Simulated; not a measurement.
**ClH3SiTe (SMILES Cl[SiH2][TeH]): one structure at several levels**

Aim: energy, forces and dipole at a structure displaced at random from a GFN2-xTB minimum, from several density functionals.

The runs use an electronic-structure code, Gaussian basis; single points in def2-TZVPP.

Core potentials replace the inner electrons past krypton, and spin-orbit coupling is left out.

1 further run of the same task is left out (set aside as unsound or not needed).

## (1) Starting geometry

SMILES `Cl[SiH2][TeH]`, 6 atoms, charge 0, spin multiplicity 1.

Atoms are counted from 1 here; the program's logs count them from 0.

Bond lengths: Cl1–Si2 1.930 Å, Si2–Te3 2.533 Å, Si2–H4 1.380 Å, Si2–H5 1.511 Å, Te3–H6 1.705 Å. Angles: Cl1–Si2–Te3 111.4°, Cl1–Si2–H4 115.3°, Cl1–Si2–H5 109.0°, Te3–Si2–H4 103.7°, Te3–Si2–H5 108.8°, H4–Si2–H5 108.3°, Si2–Te3–H6 91.6°.

As a file:

```xyz
6
ClH3SiTe
Cl   -1.9661   -0.4878    0.2116
Si   -0.2222   -0.2322   -0.5752
Te    1.5874   -0.1537    1.1948
H     0.1949   -1.2360   -1.4260
H    -0.2130    1.0723   -1.3385
H     0.8321    1.1589    1.9777
```

## (2) PBE0-D4/def2-TZVPP

Input file run/in.yaml:

```yaml
crystal:
  periodic: [false, false, false]
  atoms:
    - {symbol: Cl, position_ang: [-1.966100, -0.487800, 0.211600]}
    - {symbol: Si, position_ang: [-0.222200, -0.232200, -0.575200]}
    - {symbol: Te, position_ang: [1.587400, -0.153700, 1.194800]}
    - {symbol: H, position_ang: [0.194900, -1.236000, -1.426000]}
    - {symbol: H, position_ang: [-0.213000, 1.072300, -1.338500]}
    - {symbol: H, position_ang: [0.832100, 1.158900, 1.977700]}
basis:
  gaussian: {orbitals: def2-TZVPP}
hamiltonian: {xc: pbe0, dispersion: d4}
output: {forces: true, orbitals: {seedname: orbitals}}
```

The command line of these runs was not kept.

Standard output:

```text
Functional definition: PBE0
  name "PBE0"
  cite "Adamo & Barone, J. Chem. Phys. 110, 6158 (1999) doi:10.1063/1.478522"
  cite "Perdew, Burke & Ernzerhof, Phys. Rev. Lett. 77, 3865 (1996) doi:10.1103/PhysRevLett.77.3865"
  parent pbe
  parameter a = 0.25
  parameter kappa = 0.804
  parameter beta = 0.06672455060314922
  exchange = (1 - a)*pbe_x(kappa = kappa, mu = beta*pi^2/3) + a*exact_x
  correlation = pbe_c(beta = beta)
1231 factors; their error is unknown
mean field evaluation 1: about -27736.8107 eV, gradient 1.3e1 eV
mean field evaluation 2: about -27736.9972 eV, gradient 1.1e1 eV
mean field evaluation 4: about -27737.2486 eV, gradient 7.9e-1 eV
mean field evaluation 8: about -27737.4426 eV, gradient 5.1e-1 eV
mean field evaluation 16: about -27737.4429 eV, gradient 4.5e-5 eV
mean field -27737.44286014 eV, -1019.3322239962 hartree, gradient 4.5e-5 eV, S^2 0.000000; 0 other end points of the search recorded, 0 dependent functions left out
the calculation of the forces begins
reference -27737.44288971 eV, -1019.3322250826 hartree; 29, 29 occupied and 147, 147 virtual orbitals, 1231 factors
Total energy: -27737.58967369 eV, -1019.3376192944 hartree
Atom 0 at    -1.966100    -0.487800     0.211600 Å, force    -2.561577    -0.496113     0.999616 eV/Å
Atom 1 at    -0.222200    -0.232200    -0.575200 Å, force     2.372943     2.760069     0.347922 eV/Å
Atom 2 at     1.587400    -0.153700     1.194800 Å, force    -0.533176     0.501423     0.090005 eV/Å
Atom 3 at     0.194900    -1.236000    -1.426000 Å, force     0.494754    -1.800295    -1.343563 eV/Å
Atom 4 at    -0.213000     1.072300    -1.338500 Å, force    -0.082815    -0.416348     0.273642 eV/Å
Atom 5 at     0.832100     1.158900     1.977700 Å, force     0.309871    -0.548736    -0.367622 eV/Å
Dipole moment:    -0.041031    -0.008222    -0.114278 e Å
```

Wall time 3.4 s (4 threads, shared host); peak memory 0.45 GiB.

## (3) wB97M-V/def2-TZVPP

Changes to run/in.yaml since step 2:

```diff
@@ -11,3 +11,3 @@
   gaussian: {orbitals: def2-TZVPP}
-hamiltonian: {xc: pbe0, dispersion: d4}
-output: {forces: true, orbitals: {seedname: orbitals}}
+hamiltonian: {xc: {name: wB97M-V}}
+output: {forces: true}
```

Standard output, cut to the lines that bear on the results:

```text
Functional definition: wB97M-V
  name "wB97M-V"
  cite "Mardirossian & Head-Gordon, J. Chem. Phys. 144, 214110 (2016) doi:10.1063/1.4952647"
  cite "Becke, J. Chem. Phys. 107, 8554 (1997) doi:10.1063/1.475007"
  cite "Vydrov & Van Voorhis, J. Chem. Phys. 133, 244103 (2010) doi:10.1063/1.3521275"
  # Of w^i u^j: cxij and so on, Table III.
[...]
  gx(w, u) = 1 - cx + cx01*u + cx10*w
  gss(w, u) = css00 + css04*u^4 + css10*w + css20*w^2 + css43*w^4*u^3
  gos(w, u) = cos00 + cos10*w + (cos20 + cos21*u)*w^2 + (cos60 + cos61*u)*w^6
[...]
      + integral(e_c_pw_mod_opposite_spin*gos(b97_w_opposite, b97_u_opposite)) + vv10(b, c)
1189 factors; their error is unknown
237 factors; integrals over basis functions are off by at most 3.1e-5 eV
[...]
mean field -27742.43567478 eV, -1019.5157065501 hartree, gradient 6.9e-5 eV, S^2 0.000000; 0 other end points of the search recorded, 0 dependent functions left out
[...]
reference -27742.43572045 eV, -1019.5157082283 hartree; 29, 29 occupied and 147, 147 virtual orbitals, 1189 factors
Total energy: -27742.43572045 eV, -1019.5157082283 hartree
Atom 0 at    -1.966100    -0.487800     0.211600 Å, force    -2.606352    -0.505689     1.045145 eV/Å
Atom 1 at    -0.222200    -0.232200    -0.575200 Å, force     2.566910     2.774150     0.157231 eV/Å
Atom 2 at     1.587400    -0.153700     1.194800 Å, force    -0.678855     0.601086     0.082587 eV/Å
Atom 3 at     0.194900    -1.236000    -1.426000 Å, force     0.429239    -1.660601    -1.227280 eV/Å
Atom 4 at    -0.213000     1.072300    -1.338500 Å, force    -0.075918    -0.562947     0.365379 eV/Å
Atom 5 at     0.832100     1.158900     1.977700 Å, force     0.364976    -0.645998    -0.423064 eV/Å
Dipole moment:    -0.057643    -0.018992    -0.126716 e Å
```

Run time: 6 s. Hardware: 4 threads, shared host; peak memory 0.56 GiB.

## (4) r2SCAN-D4/def2-TZVPP

Changes to run/in.yaml since step 3:

```diff
@@ -11,3 +11,3 @@
   gaussian: {orbitals: def2-TZVPP}
-hamiltonian: {xc: {name: wB97M-V}}
+hamiltonian: {xc: r2scan, dispersion: d4}
 output: {forces: true}
```

The log in run was not kept; the run's report gives a total energy of -27745.953884 eV.

Run time: 2.9 s. Hardware: 4 threads, shared host; peak memory 0.26 GiB.

## (5) PBE-D4/def2-TZVPP

Changes to run/in.yaml since step 4:

```diff
@@ -11,3 +11,3 @@
   gaussian: {orbitals: def2-TZVPP}
-hamiltonian: {xc: r2scan, dispersion: d4}
+hamiltonian: {xc: pbe, dispersion: d4}
 output: {forces: true}
```

The log in run was not kept; the run's report gives a total energy of -27735.218461 eV.

Wall time 1.9 s (4 threads, shared host); peak memory 0.23 GiB.

## (6) wB97X-V/def2-TZVPP

Changes to run/in.yaml since step 5:

```diff
@@ -11,3 +11,3 @@
   gaussian: {orbitals: def2-TZVPP}
-hamiltonian: {xc: pbe, dispersion: d4}
+hamiltonian: {xc: {name: wB97X-V}}
 output: {forces: true}
```

Standard output, cut to the lines that bear on the results:

```text
Functional definition: wB97X-V
  name "wB97X-V"
  cite "Mardirossian & Head-Gordon, Phys. Chem. Chem. Phys. 16, 9904 (2014) doi:10.1039/C3CP54374A"
[... 2 set-up lines as earlier in the session ...]
[...]
      + integral(e_c_pw_opposite_spin*poly(b97_u_opposite, cos0, cos1)) + vv10(b, c)
1189 factors; their error is unknown
237 factors; integrals over basis functions are off by at most 3.1e-5 eV
[...]
mean field -27741.07323671 eV, -1019.4656378744 hartree, gradient 8.2e-5 eV, S^2 0.000000; 0 other end points of the search recorded, 0 dependent functions left out
[...]
reference -27741.07323483 eV, -1019.4656378053 hartree; 29, 29 occupied and 147, 147 virtual orbitals, 1189 factors
Total energy: -27741.07323483 eV, -1019.4656378053 hartree
Atom 0 at    -1.966100    -0.487800     0.211600 Å, force    -2.599077    -0.506407     1.031425 eV/Å
Atom 1 at    -0.222200    -0.232200    -0.575200 Å, force     2.527207     2.788412     0.319801 eV/Å
Atom 2 at     1.587400    -0.153700     1.194800 Å, force    -0.686375     0.615851     0.086471 eV/Å
Atom 3 at     0.194900    -1.236000    -1.426000 Å, force     0.461829    -1.784145    -1.334069 eV/Å
Atom 4 at    -0.213000     1.072300    -1.338500 Å, force    -0.080677    -0.465958     0.306746 eV/Å
Atom 5 at     0.832100     1.158900     1.977700 Å, force     0.377093    -0.647753    -0.410374 eV/Å
Dipole moment:    -0.050224    -0.011491    -0.130359 e Å
```

Run time: 7 s. Hardware: 4 threads, shared host; peak memory 0.54 GiB.

## (7) SPW92/def2-TZVPP

Changes to run/in.yaml since step 6:

```diff
@@ -11,3 +11,3 @@
   gaussian: {orbitals: def2-TZVPP}
-hamiltonian: {xc: {name: wB97X-V}}
+hamiltonian: {xc: lda}
 output: {forces: true}
```

The log in run was not kept; the run's report gives a total energy of -27661.362746 eV.

It took 1.6 s on 4 threads, shared host; peak memory 0.23 GiB.

## (8) Side by side

```
   method  RMS force component (eV/Å)  dipole (D)
  PBE0-D4                       1.243        0.58
  wB97M-V                       1.267        0.67
r2SCAN-D4                       1.240        0.59
   PBE-D4                       1.274        0.50
  wB97X-V                       1.278        0.67
    SPW92                       1.200        0.52
```

Times, from a shared host:

| method | time |
| --- | --- |
| PBE0-D4 | 3.4 s |
| wB97M-V | 6 s |
| r2SCAN-D4 | 2.9 s |
| PBE-D4 | 1.9 s |
| wB97X-V | 7 s |
| SPW92 | 1.6 s |

## (9) Results

```
              quantity                                 value
   RMS force component  1.200 to 1.278 eV/Å over the methods
HOMO and LUMO, PBE0-D4                    -6.59 and -0.89 eV
```

**Reading.** No sound CCSD(T) forces are at hand. Among the functionals the RMS force differs by up to 7 %.
